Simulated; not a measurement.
# TiTl2F6: a trial structure relaxed, part 3 of 3

Aim: relax TiTl2F6 from this start, structure listed in a database for this formula (P-3m1, No. 164), and see where it ends.

DFT r2SCAN, scalar-relativistic, plane waves, PAW. Earlier steps stand in the parts before.

## Step 4: Changing settings: occupations.method fermi_dirac, occupations.width 0.2

The input, input.yaml:

```yaml
crystal:
  lattice:
    - [5.9232541503, 0.0, 0.0]
    - [-2.9616270751, 5.1296885672, 0.0]
    - [0.0, 0.0, 4.7759423358]
  atoms:
    - { symbol: Ti, position: [0.0, 0.0, 0.0] }
    - { symbol: Tl, position: [0.6666666667, 0.3333333333, 0.3108942574] }
    - { symbol: Tl, position: [0.3333333333, 0.6666666667, 0.6891057426] }
    - { symbol: F, position: [0.8484944485, 0.1515055515, 0.7797313446] }
    - { symbol: F, position: [0.8484944485, 0.696988897, 0.7797313446] }
    - { symbol: F, position: [0.303011103, 0.1515055515, 0.7797313446] }
    - { symbol: F, position: [0.1515055515, 0.8484944485, 0.2202686554] }
    - { symbol: F, position: [0.1515055515, 0.303011103, 0.2202686554] }
    - { symbol: F, position: [0.696988897, 0.8484944485, 0.2202686554] }
basis:
  ecutwfc: 500
kpoints:
  mp_grid: { grid: [6, 6, 6] }
hamiltonian:
  xc: r2scan
scf:
  occupations: { method: fermi_dirac, width: 0.2 }
output:
  forces: true
  eigenvalues: true
  stress: true
```

Launch:

```console
> dft run input.yaml --threads 1 --pin off --max-ram 2560MiB --backend cpu --events-out ev --progress --plain --runs-dir out
```

Output, shortened:

```text
Warning: RAYON_NUM_THREADS=1 ignored (pool sized by the plan → 1); use --threads N
band count auto-derived: 51 (N_el = 80.0; filled up to band 40; 49 by the electrons, moments and atoms)
[...]
Pseudopotentials: kind: paw
Pseudopotential: Ti, paw, valence charge 12, recommended cutoff 500 eV (meta_gga), Ti.paw
Pseudopotential: Tl, paw, valence charge 13, recommended cutoff 500 eV (meta_gga), Tl.paw
[...]
  atom   5  F     -0.00000000    -0.00025672    -0.00083492
  atom   6  F      0.00022233     0.00012836    -0.00083492
  atom   7  F      0.00022233    -0.00012836     0.00083492
  atom   8  F      0.00000000     0.00025672     0.00083492
[...]
--- Stress (GPa, compression-positive) ---
       -0.001907       0.000000      -0.000000
        0.000000      -0.001907      -0.000000
       -0.000000      -0.000000       0.011817
  P = ⅓ Tr σ = 0.0027 GPa (0.027 kbar)
--- Band table (eV; the first three rows and the last of 34) ---
[...]
```

It took 34 s on 1 thread of Arm Neoverse V1, shared host; peak memory 0.82 GiB.

| run | ending | energy change | pressure (GPa) | gap (eV) | force (eV/Å) | cycles | time |
| --- | --- | --- | --- | --- | --- | --- | --- |
| step 3 | converged | 0 | 0.0 | 4.12 | 0.00 | - | 2.7 min |
| variant | converged | 0.0 meV/atom (σ→0) | 0.0 | 4.12 | 0.00 | 7 | 34 s |

Changing the smearing hardly moves the energy: 0.0 meV/atom.

## Step 5: Results

The summary covers parts 1 to 3. Changes of volume or cell count from the first structure of part 1.

Formation energies count from the elements, computed with the same settings in runs not shown here.

| quantity | value |
| --- | --- |
| cell | a = 5.923 Å, b = 5.923 Å, c = 4.776 Å, α = 90.00°, β = 90.00°, γ = 120.00° |
| space group | P-3m1 (No. 164) |
| volume | 16.12 Å³/atom |
| gap on the mesh | 4.12 eV |
| formation energy from the elements | -3.002 eV/atom |

The space group stayed P-3m1, and from the first guess the volume went from 16.06 to 16.12 Å³/atom. With -3.00 eV/atom it lies under the elements, which doesn't yet make it stable against other compounds of them. Spin-orbit coupling is left out, which matters for the bands of Tl.

These are semilocal Kohn-Sham gaps, which aren't the measured quantity. 
